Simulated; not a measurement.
# CH6Al2O: a spread of methods and bases

Aim: run CH6Al2O under a spread of inputs, and see what each costs and gives.

The runs use an electronic-structure code, Gaussian basis; the settings change from run to run.

### 1 The relaxed structure

An earlier PBE0-D4 in a triple-zeta def2 set relaxation fixed the geometry.

10 atoms, charge 0, spin multiplicity 1.

Atoms are counted from 1 here; the program's logs count them from 0.

Bond lengths: O1–C2 1.519 Å, O1–Al4 1.925 Å, O1–H5 0.963 Å, C2–Al3 1.907 Å, C2–Al4 1.983 Å, C2–H6 1.087 Å, Al3–H7 1.592 Å, Al3–H8 1.583 Å, Al4–H9 1.579 Å, Al4–H10 1.590 Å. Angles: C2–O1–Al4 69.1°, C2–O1–H5 109.9°, Al4–O1–H5 119.3°, O1–C2–Al3 119.1°, O1–C2–Al4 65.1°, O1–C2–H6 106.6°, Al3–C2–Al4 110.4°, Al3–C2–H6 126.2°, Al4–C2–H6 113.7°, C2–Al3–H7 115.9°, C2–Al3–H8 119.9°, H7–Al3–H8 124.1°, O1–Al4–C2 45.7°, O1–Al4–H9 112.5°, O1–Al4–H10 108.5°, C2–Al4–H9 121.1°, C2–Al4–H10 114.4°, H9–Al4–H10 124.3°.

As a file:

```csv
atom,x (Å),y (Å),z (Å)
O1,-0.85528,0.82636,-0.87847
C2,-0.75914,-0.10873,0.31514
Al3,0.18868,-1.75334,0.13003
Al4,0.50428,1.41886,0.34900
H5,-0.59496,0.36137,-1.68082
H6,-1.65550,0.05252,0.90794
H7,0.85177,-2.01712,-1.29309
H8,0.34952,-2.71527,1.37653
H9,0.12487,2.77602,1.06218
H10,1.92887,1.10813,-0.28554
```

### 2 r2SCAN50/cc-pVTZ

This run has density fitting with cc-pVTZ-jkfit, a grid of angular degree 47, high accuracy, the search for lower states set to full.

in.yaml reads:

```yaml
crystal:
  periodic: [false, false, false]
  atoms:
    - {symbol: O, position_ang: [-0.855280, 0.826362, -0.878470]}
    - {symbol: C, position_ang: [-0.759143, -0.108731, 0.315139]}
    - {symbol: Al, position_ang: [0.188682, -1.753340, 0.130031]}
    - {symbol: Al, position_ang: [0.504275, 1.418861, 0.348998]}
    - {symbol: H, position_ang: [-0.594958, 0.361374, -1.680821]}
    - {symbol: H, position_ang: [-1.655496, 0.052516, 0.907935]}
    - {symbol: H, position_ang: [0.851770, -2.017118, -1.293090]}
    - {symbol: H, position_ang: [0.349518, -2.715274, 1.376531]}
    - {symbol: H, position_ang: [0.124869, 2.776019, 1.062183]}
    - {symbol: H, position_ang: [1.928865, 1.108131, -0.285536]}
basis:
  gaussian: {orbitals: cc-pVTZ, fitting: {mean_field: cc-pVTZ-jkfit}, final_grid: {core_spheres: 20, valence_spheres: 16, degree: 47}}
hamiltonian: {xc: {name: r2SCAN50}}
accuracy: high
scf: {lower_state_search: full}
output: {forces: true}
```

Started as:

```console
$ dft run in.yaml --threads 2 --pin off --events-out ev --progress --plain --max-ram 4352MiB
```

The program printed:

```text
Functional definition: r2SCAN50
  name "r2SCAN50"
  cite "Bursch, Neugebauer, Ehlert & Grimme, J. Chem. Phys. 156, 134105 (2022) doi:10.1063/5.0086040"
  cite "Furness, Kaplan, Ning, Perdew & Sun, J. Phys. Chem. Lett. 11, 8208 (2020) doi:10.1021/acs.jpclett.0c02405"
  cite "Furness, Kaplan, Ning, Perdew & Sun, J. Phys. Chem. Lett. 11, 9248 (2020) doi:10.1021/acs.jpclett.0c03077"
  parent r2scan
  parameter a = 0.5
  parameter k0 = 0.174
  parameter k1 = 0.065
  parameter a1 = 4.9479
  exchange = (1 - a)*r2scan_x(k0 = k0, k1 = k1, a1 = a1) + a*exact_x
  correlation = r2scan_c
580 factors; integrals over basis functions are off by at most 7.5e-1 eV
mean field evaluation 1: about -16368.2545 eV, gradient 4.1e1 eV
mean field evaluation 2: about -16368.2550 eV, gradient 4.1e1 eV
mean field evaluation 4: about -16371.7751 eV, gradient 3.7e0 eV
mean field evaluation 8: about -16371.8054 eV, gradient 5.6e-2 eV
mean field evaluation 16: about -16371.8054 eV, gradient 1.0e-5 eV
mean field -16371.80539420 eV, -601.6527510286 hartree, gradient 4.4e-8 eV, S^2 0.000000; 0 other end points of the search recorded, 0 dependent functions left out
the calculation of the forces begins
reference -16371.80539491 eV, -601.6527510548 hartree; 23, 23 occupied and 189, 189 virtual orbitals, 580 factors
Total energy: -16371.80539491 eV, -601.6527510548 hartree
Atom 0 at    -0.855280     0.826362    -0.878470 Å, force     0.392554    -0.524419    -0.223433 eV/Å
Atom 1 at    -0.759143    -0.108731     0.315139 Å, force    -0.119370     0.245188    -0.021152 eV/Å
Atom 2 at     0.188682    -1.753340     0.130031 Å, force    -0.012784     0.013576    -0.018033 eV/Å
Atom 3 at     0.504275     1.418861     0.348998 Å, force    -0.186598    -0.041672    -0.109113 eV/Å
Atom 4 at    -0.594958     0.361374    -1.680821 Å, force    -0.227690     0.357194     0.574070 eV/Å
Atom 5 at    -1.655496     0.052516     0.907935 Å, force     0.283792    -0.048367    -0.209317 eV/Å
Atom 6 at     0.851770    -2.017118    -1.293090 Å, force    -0.053165     0.013790     0.120934 eV/Å
Atom 7 at     0.349518    -2.715274     1.376531 Å, force    -0.013723     0.079503    -0.110521 eV/Å
Atom 8 at     0.124869     2.776019     1.062183 Å, force     0.043011    -0.114121    -0.058471 eV/Å
Atom 9 at     1.928865     1.108131    -0.285536 Å, force    -0.106028     0.019328     0.055036 eV/Å
Dipole moment:    -0.198788    -0.181236    -0.198282 e Å
```

Run time: 8.5 s. Hardware: 2 threads of Arm Neoverse V2, shared host; peak memory 0.35 GiB.

Largest force 0.713 eV/Å, dipole 1.61 D.

### 3 PBE0/def2-mTZVP

Options: a point charge of 1.00 e beside it, D3(BJ) with three-body dispersion.

in.yaml: that of step 2 with these lines changed.

```diff
@@ -14,6 +14,4 @@
 basis:
-  gaussian: {orbitals: cc-pVTZ, fitting: {mean_field: cc-pVTZ-jkfit}, final_grid: {core_spheres: 20, valence_spheres: 16, degree: 47}}
-hamiltonian: {xc: {name: r2SCAN50}}
-accuracy: high
-scf: {lower_state_search: full}
+  gaussian: {orbitals: def2-mTZVP, point_charges: [{charge: 1.00, position_ang: [5.028, -0.401, 0.798]}]}
+hamiltonian: {xc: {name: PBE0}, dispersion: d3bjatm}
 output: {forces: true}
```

Same command.

The program printed:

```text
Functional definition: PBE0
  name "PBE0"
  cite "Adamo & Barone, J. Chem. Phys. 110, 6158 (1999) doi:10.1063/1.478522"
  cite "Perdew, Burke & Ernzerhof, Phys. Rev. Lett. 77, 3865 (1996) doi:10.1103/PhysRevLett.77.3865"
  parent pbe
  parameter a = 0.25
  parameter kappa = 0.804
  parameter beta = 0.06672455060314922
  exchange = (1 - a)*pbe_x(kappa = kappa, mu = beta*pi^2/3) + a*exact_x
  correlation = pbe_c(beta = beta)
991 factors; integrals over basis functions are off by at most 9.0e-4 eV
mean field evaluation 1: about -16359.8960 eV, gradient 5.2e1 eV
mean field evaluation 2: about -16349.6172 eV, gradient 8.1e1 eV
mean field evaluation 4: about -16365.7099 eV, gradient 4.6e0 eV
mean field evaluation 8: about -16365.9211 eV, gradient 2.6e-1 eV
mean field evaluation 16: about -16365.9213 eV, gradient 1.3e-4 eV
mean field -16365.92131985 eV, -601.4365152847 hartree, gradient 2.6e-5 eV, S^2 0.000000; 0 other end points of the search recorded, 0 dependent functions left out
the calculation of the forces begins
reference -16365.92135923 eV, -601.4365167319 hartree; 23, 23 occupied and 82, 82 virtual orbitals, 991 factors
Total energy: -16366.09402008 eV, -601.4428619011 hartree
Atom 0 at    -0.855280     0.826362    -0.878470 Å, force     0.128318     0.041139     0.215519 eV/Å
Atom 1 at    -0.759143    -0.108731     0.315139 Å, force     0.103140     0.019870    -0.065254 eV/Å
Atom 2 at     0.188682    -1.753340     0.130031 Å, force    -0.462378    -0.151068    -0.055352 eV/Å
Atom 3 at     0.504275     1.418861     0.348998 Å, force    -0.577168     0.186867     0.046968 eV/Å
Atom 4 at    -0.594958     0.361374    -1.680821 Å, force    -0.027420    -0.065516    -0.164179 eV/Å
Atom 5 at    -1.655496     0.052516     0.907935 Å, force     0.027607    -0.018992     0.018415 eV/Å
Atom 6 at     0.851770    -2.017118    -1.293090 Å, force     0.185870     0.063713     0.016248 eV/Å
Atom 7 at     0.349518    -2.715274     1.376531 Å, force     0.151006     0.029350     0.049091 eV/Å
Atom 8 at     0.124869     2.776019     1.062183 Å, force     0.146335    -0.023248    -0.018299 eV/Å
Atom 9 at     1.928865     1.108131    -0.285536 Å, force     0.414994    -0.148715     0.030843 eV/Å
Dipole moment:    -0.527877    -0.130469    -0.211573 e Å
```

Run time: 2.1 s. Hardware: 2 threads of Arm Neoverse V2, shared host.

Largest force 0.608 eV/Å, dipole 2.80 D.

### 4 PBEsol/def2-mTZVP

This run has D4 dispersion, the search for lower states set to off.

in.yaml: that of step 3 with these lines changed.

```diff
@@ -14,4 +14,4 @@
 basis:
-  gaussian: {orbitals: def2-mTZVP, point_charges: [{charge: 1.00, position_ang: [5.028, -0.401, 0.798]}]}
-hamiltonian: {xc: {name: PBE0}, dispersion: d3bjatm}
-output: {forces: true}
+  gaussian: {orbitals: def2-mTZVP}
+hamiltonian: {xc: {name: PBEsol}, dispersion: d4}
+scf: {lower_state_search: off}
```

Launched as before.

The program printed:

```text
Functional definition: PBEsol
  name "PBEsol"
  cite "Perdew et al., Phys. Rev. Lett. 100, 136406 (2008) doi:10.1103/PhysRevLett.100.136406"
  cite "Perdew, Burke & Ernzerhof, Phys. Rev. Lett. 77, 3865 (1996) doi:10.1103/PhysRevLett.77.3865"
  parent pbesol
  exchange = pbesol_x
  correlation = pbesol_c
these checks for a lower state are left out or cut short: stability, starts, cluster_reference, orbital_swaps, neighbouring_geometries, increment
1062 factors; their error is unknown
mean field evaluation 1: about -16316.0460 eV, gradient 6.5e1 eV
mean field evaluation 2: about -16277.4691 eV, gradient 1.3e2 eV
mean field evaluation 4: about -16325.3565 eV, gradient 1.5e1 eV
mean field evaluation 8: about -16325.7783 eV, gradient 1.8e-1 eV
mean field evaluation 16: about -16325.7405 eV, gradient 1.0e-4 eV
mean field -16325.74050648 eV, -599.9598976286 hartree, gradient 7.6e-6 eV, S^2 0.000000; 0 other end points of the search recorded, 0 dependent functions left out
reference -16325.74055980 eV, -599.9598995881 hartree; 23, 23 occupied and 82, 82 virtual orbitals, 1062 factors
Total energy: -16325.80694461 eV, -599.9623391851 hartree
Checks for a lower state left out: stability, starts, cluster_reference, orbital_swaps, neighbouring_geometries, increment
```

Run time: 0.85 s. Hardware: 2 threads of Arm Neoverse V2, shared host.

### 5 B97M-V/def2-TZVPP

This run has unrestricted orbitals.

in.yaml: that of step 4 with these lines changed.

```diff
@@ -14,4 +14,5 @@
 basis:
-  gaussian: {orbitals: def2-mTZVP}
-hamiltonian: {xc: {name: PBEsol}, dispersion: d4}
-scf: {lower_state_search: off}
+  gaussian: {orbitals: def2-TZVPP}
+magnetization: {spin_polarized: true, initial_magnetization: 0}
+hamiltonian: {xc: {name: B97M-V}}
+output: {forces: true}
```

The command is unchanged.

The program printed:

```text
Functional definition: B97M-V
  name "B97M-V"
  cite "Mardirossian & Head-Gordon, J. Chem. Phys. 142, 074111 (2015) doi:10.1063/1.4907719"
  cite "Becke, J. Chem. Phys. 107, 8554 (1997) doi:10.1063/1.475007"
  cite "Vydrov & Van Voorhis, J. Chem. Phys. 133, 244103 (2010) doi:10.1063/1.3521275"
  # Of w^i u^j: cxij and so on, Table III.
  parameter cx00 = 1.000
  parameter cx01 = 1.308
  parameter cx02 = 1.901
  parameter cx10 = 0.416
  parameter cx11 = 3.070
  parameter css00 = 1.000
  parameter css02 = -1.855
  parameter css10 = -5.668
  parameter css32 = -20.497
  parameter css42 = -20.364
  parameter cos00 = 1.000
  parameter cos01 = 1.573
  parameter cos03 = -6.298
  parameter cos10 = 2.535
  parameter cos32 = -6.427
  parameter b = 6.0
  parameter c = 0.01
  gx(w, u) = cx00 + cx01*u + cx02*u^2 + (cx10 + cx11*u)*w
  gss(w, u) = css00 + css02*u^2 + css10*w + (css32*w^3 + css42*w^4)*u^2
  gos(w, u) = cos00 + cos01*u + cos03*u^3 + cos10*w + cos32*w^3*u^2
  exchange = spin_sum(e_x_unif_s*gx(b97_w, b97_u_x))
  correlation = spin_sum(e_c_pw_mod_same_spin*gss(b97_w, b97_u_same))
      + integral(e_c_pw_mod_opposite_spin*gos(b97_w_opposite, b97_u_opposite)) + vv10(b, c)
1223 factors; their error is unknown
mean field evaluation 1: about -16365.2778 eV, gradient 4.0e1 eV
mean field evaluation 2: about -16341.2087 eV, gradient 7.6e1 eV
mean field evaluation 4: about -16372.8393 eV, gradient 5.0e0 eV
mean field evaluation 8: about -16372.9348 eV, gradient 2.5e-1 eV
mean field evaluation 16: about -16372.9349 eV, gradient 3.4e-5 eV
mean field -16372.93492242 eV, -601.6942604252 hartree, gradient 3.4e-5 eV, S^2 0.000000; 0 other end points of the search recorded, 0 dependent functions left out
the calculation of the forces begins
reference -16372.93499961 eV, -601.6942632616 hartree; 23, 23 occupied and 207, 207 virtual orbitals, 1223 factors
Total energy: -16372.93499961 eV, -601.6942632616 hartree
Atom 0 at    -0.855280     0.826362    -0.878470 Å, force     0.084461     0.171809    -0.313734 eV/Å
Atom 1 at    -0.759143    -0.108731     0.315139 Å, force     0.041684    -0.258502     0.365101 eV/Å
Atom 2 at     0.188682    -1.753340     0.130031 Å, force    -0.032354    -0.037921     0.002069 eV/Å
Atom 3 at     0.504275     1.418861     0.348998 Å, force    -0.100249     0.003056    -0.070867 eV/Å
Atom 4 at    -0.594958     0.361374    -1.680821 Å, force    -0.040572     0.086280     0.167082 eV/Å
Atom 5 at    -1.655496     0.052516     0.907935 Å, force     0.146175     0.007496    -0.135522 eV/Å
Atom 6 at     0.851770    -2.017118    -1.293090 Å, force    -0.040513     0.024480     0.085555 eV/Å
Atom 7 at     0.349518    -2.715274     1.376531 Å, force    -0.004845     0.071390    -0.084196 eV/Å
Atom 8 at     0.124869     2.776019     1.062183 Å, force     0.034096    -0.094512    -0.062830 eV/Å
Atom 9 at     1.928865     1.108131    -0.285536 Å, force    -0.087884     0.026424     0.047342 eV/Å
Dipole moment:    -0.255735    -0.145336    -0.205147 e Å
```

Run time: 19 s. Hardware: 2 threads of Arm Neoverse V2, shared host; peak memory 0.5 GiB.

Largest force 0.449 eV/Å, dipole 1.72 D, ⟨S²⟩ 0.000.

### 6 SPW92/aug-pcseg-2

Set apart from the defaults: atoms shaken by 0.03 Å.

in.yaml reads:

```yaml
crystal:
  periodic: [false, false, false]
  atoms:
    - {symbol: O, position_ang: [-0.884573, 0.813898, -0.940164]}
    - {symbol: C, position_ang: [-0.734503, -0.163604, 0.367326]}
    - {symbol: Al, position_ang: [0.256223, -1.765317, 0.120330]}
    - {symbol: Al, position_ang: [0.548052, 1.394887, 0.333591]}
    - {symbol: H, position_ang: [-0.584704, 0.368839, -1.675678]}
    - {symbol: H, position_ang: [-1.626580, 0.072955, 0.878957]}
    - {symbol: H, position_ang: [0.828909, -2.029836, -1.269984]}
    - {symbol: H, position_ang: [0.383619, -2.746667, 1.392626]}
    - {symbol: H, position_ang: [0.098695, 2.791325, 1.043670]}
    - {symbol: H, position_ang: [1.950158, 1.115495, -0.302647]}
basis:
  gaussian: {orbitals: aug-pcseg-2}
hamiltonian: {xc: {name: SPW92}}
output: {forces: true}
```

Launched as before.

The program printed:

```text
Functional definition: SPW92
  name "SPW92"
  cite "Dirac, Proc. Camb. Phil. Soc. 26, 376 (1930) doi:10.1017/S0305004100016108"
  cite "Slater, Phys. Rev. 81, 385 (1951) doi:10.1103/PhysRev.81.385"
  cite "Perdew & Wang, Phys. Rev. B 45, 13244 (1992) doi:10.1103/PhysRevB.45.13244"
  exchange = slater_x
  correlation = pw_c
1393 factors; their error is unknown
mean field evaluation 1: about -16281.3625 eV, gradient 7.2e1 eV
mean field evaluation 2: about -16229.9574 eV, gradient 1.5e2 eV
mean field evaluation 4: about -16292.0756 eV, gradient 2.5e1 eV
mean field evaluation 8: about -16293.3339 eV, gradient 6.1e-2 eV
mean field evaluation 16: about -16293.2922 eV, gradient 1.8e-4 eV
mean field -16293.29224798 eV, -598.7674461233 hartree, gradient 1.2e-5 eV, S^2 0.000000; 0 other end points of the search recorded, 0 dependent functions left out
the calculation of the forces begins
reference -16293.29231560 eV, -598.7674486083 hartree; 23, 23 occupied and 307, 307 virtual orbitals, 1393 factors
Total energy: -16293.29231560 eV, -598.7674486083 hartree
Atom 0 at    -0.884573     0.813898    -0.940164 Å, force    -0.470124     1.343714     4.659881 eV/Å
Atom 1 at    -0.734503    -0.163604     0.367326 Å, force     1.273330     0.912358    -2.139021 eV/Å
Atom 2 at     0.256223    -1.765317     0.120330 Å, force    -0.627859    -0.010793     1.112218 eV/Å
Atom 3 at     0.548052     1.394887     0.333591 Å, force    -1.326430     0.174073    -0.010704 eV/Å
Atom 4 at    -0.584704     0.368839    -1.675678 Å, force     1.272426    -2.056551    -3.109978 eV/Å
Atom 5 at    -1.626580     0.072955     0.878957 Å, force    -1.147463     0.148286     0.934392 eV/Å
Atom 6 at     0.828909    -2.029836    -1.269984 Å, force     0.443335    -0.096696    -0.873410 eV/Å
Atom 7 at     0.383619    -2.746667     1.392626 Å, force     0.065185     0.174701    -0.198863 eV/Å
Atom 8 at     0.098695     2.791325     1.043670 Å, force     0.186275    -0.448401    -0.203447 eV/Å
Atom 9 at     1.950158     1.115495    -0.302647 Å, force     0.331325    -0.140692    -0.171068 eV/Å
Dipole moment:    -0.083593    -0.179281    -0.173295 e Å
```

It took 4.4 s on 2 threads of Arm Neoverse V2, shared host; peak memory 0.51 GiB.

Largest force 4.872 eV/Å, dipole 1.26 D.

### 7 wB97/6-31++G**

Set apart from the defaults: density fitting with def2-universal-jkfit.

in.yaml reads:

```yaml
crystal:
  periodic: [false, false, false]
  atoms:
    - {symbol: O, position_ang: [-0.855280, 0.826362, -0.878470]}
    - {symbol: C, position_ang: [-0.759143, -0.108731, 0.315139]}
    - {symbol: Al, position_ang: [0.188682, -1.753340, 0.130031]}
    - {symbol: Al, position_ang: [0.504275, 1.418861, 0.348998]}
    - {symbol: H, position_ang: [-0.594958, 0.361374, -1.680821]}
    - {symbol: H, position_ang: [-1.655496, 0.052516, 0.907935]}
    - {symbol: H, position_ang: [0.851770, -2.017118, -1.293090]}
    - {symbol: H, position_ang: [0.349518, -2.715274, 1.376531]}
    - {symbol: H, position_ang: [0.124869, 2.776019, 1.062183]}
    - {symbol: H, position_ang: [1.928865, 1.108131, -0.285536]}
basis:
  gaussian: {orbitals: "6-31++G**", fitting: {mean_field: def2-universal-jkfit}}
hamiltonian: {xc: {name: wB97}}
```

The command is unchanged.

The program printed:

```text
Functional definition: wB97
  name "wB97"
  cite "Chai & Head-Gordon, J. Chem. Phys. 128, 084106 (2008) doi:10.1063/1.2834918"
  cite "Becke, J. Chem. Phys. 107, 8554 (1997) doi:10.1063/1.475007"
  parameter omega = 0.4/bohr
  parameter cx1 = 1.13116
  parameter cx2 = -2.74915
  parameter cx3 = 12.0900
  parameter cx4 = -5.71642
  parameter css1 = -2.55352
  parameter css2 = 11.8926
  parameter css3 = -26.9452
  parameter css4 = 17.0927
  parameter cos1 = 3.99051
  parameter cos2 = -17.0066
  parameter cos3 = 1.07292
  parameter cos4 = 8.88211
  # The coefficients of nought are those of the uniform gas.
  exchange = spin_sum(e_x_unif_sr(omega)*poly(b97_u_x, 1, cx1, cx2, cx3, cx4)) + exact_x_lr(omega)
  correlation = spin_sum(e_c_pw_same_spin*poly(b97_u_same, 1, css1, css2, css3, css4))
      + integral(e_c_pw_opposite_spin*poly(b97_u_opposite, 1, cos1, cos2, cos3, cos4))
516 factors; integrals over basis functions are off by at most 3.7e-1 eV
516 factors; integrals over basis functions are off by at most 1.3e-4 eV
mean field evaluation 1: about -16368.0297 eV, gradient 4.6e1 eV
mean field evaluation 2: about -16369.0656 eV, gradient 4.4e1 eV
mean field evaluation 4: about -16372.8560 eV, gradient 3.0e0 eV
mean field evaluation 8: about -16372.8785 eV, gradient 5.5e-2 eV
mean field -16372.87848514 eV, -601.6921863934 hartree, gradient 7.4e-5 eV, S^2 0.000000; 0 other end points of the search recorded, 0 dependent functions left out
reference -16372.87846038 eV, -601.6921854832 hartree; 23, 23 occupied and 97, 97 virtual orbitals, 516 factors
Total energy: -16372.87846038 eV, -601.6921854832 hartree
```

Wall time 4.3 s (2 threads of Arm Neoverse V2, shared host); peak memory 0.25 GiB.

### 8 wB97X/def2-mTZVP

This run has charge +1, multiplicity 2, a grid of angular degree 23, high accuracy.

in.yaml: that of step 7 with these lines changed.

```diff
@@ -14,3 +14,6 @@
 basis:
-  gaussian: {orbitals: "6-31++G**", fitting: {mean_field: def2-universal-jkfit}}
-hamiltonian: {xc: {name: wB97}}
+  gaussian: {orbitals: def2-mTZVP, final_grid: {core_spheres: 8, valence_spheres: 7, degree: 23}}
+total_charge: 1
+magnetization: {spin_polarized: true, initial_magnetization: 1}
+hamiltonian: {xc: {name: wB97X}}
+accuracy: high
```

The command is unchanged.

The program printed:

```text
Functional definition: wB97X
  name "wB97X"
  cite "Chai & Head-Gordon, J. Chem. Phys. 128, 084106 (2008) doi:10.1063/1.2834918"
  cite "Becke, J. Chem. Phys. 107, 8554 (1997) doi:10.1063/1.475007"
  parameter omega = 0.3/bohr
  parameter cx = 0.157706
  parameter cx1 = 0.726479
  parameter cx2 = 1.04760
  parameter cx3 = -5.70635
  parameter cx4 = 13.2794
  parameter css1 = -4.33879
  parameter css2 = 18.2308
  parameter css3 = -31.7430
  parameter css4 = 17.2901
  parameter cos1 = 2.37031
  parameter cos2 = -11.3995
  parameter cos3 = 6.58405
  parameter cos4 = -3.78132
  # The coefficients of nought are those of the uniform gas.
  exchange = spin_sum(e_x_unif_sr(omega)*poly(b97_u_x, 1 - cx, cx1, cx2, cx3, cx4)) + cx*exact_x_sr(omega)
      + exact_x_lr(omega)
  correlation = spin_sum(e_c_pw_same_spin*poly(b97_u_same, 1, css1, css2, css3, css4))
      + integral(e_c_pw_opposite_spin*poly(b97_u_opposite, 1, cos1, cos2, cos3, cos4))
2249 factors; integrals over basis functions are off by at most 3.9e-9 eV
465 factors; integrals over basis functions are off by at most 2.8e-9 eV
mean field evaluation 1: about -16349.9327 eV, gradient 5.6e1 eV
mean field evaluation 2: about -16330.3837 eV, gradient 8.6e1 eV
mean field evaluation 4: about -16364.2337 eV, gradient 6.5e0 eV
mean field evaluation 8: about -16365.2498 eV, gradient 1.1e0 eV
mean field evaluation 16: about -16365.4935 eV, gradient 4.8e-2 eV
mean field evaluation 32: about -16365.4937 eV, gradient 2.0e-5 eV
mean field -16365.49373780 eV, -601.4208019342 hartree, gradient 6.6e-8 eV, S^2 0.754904; 0 other end points of the search recorded, 0 dependent functions left out
reference -16365.49373420 eV, -601.4208018019 hartree; 23, 22 occupied and 82, 83 virtual orbitals, 2249 factors
Total energy: -16365.49373420 eV, -601.4208018019 hartree
```

Wall time 5.5 s (2 threads of Arm Neoverse V2, shared host); peak memory 0.55 GiB.

⟨S²⟩ 0.755.

(Continued in part 2 of 2.)
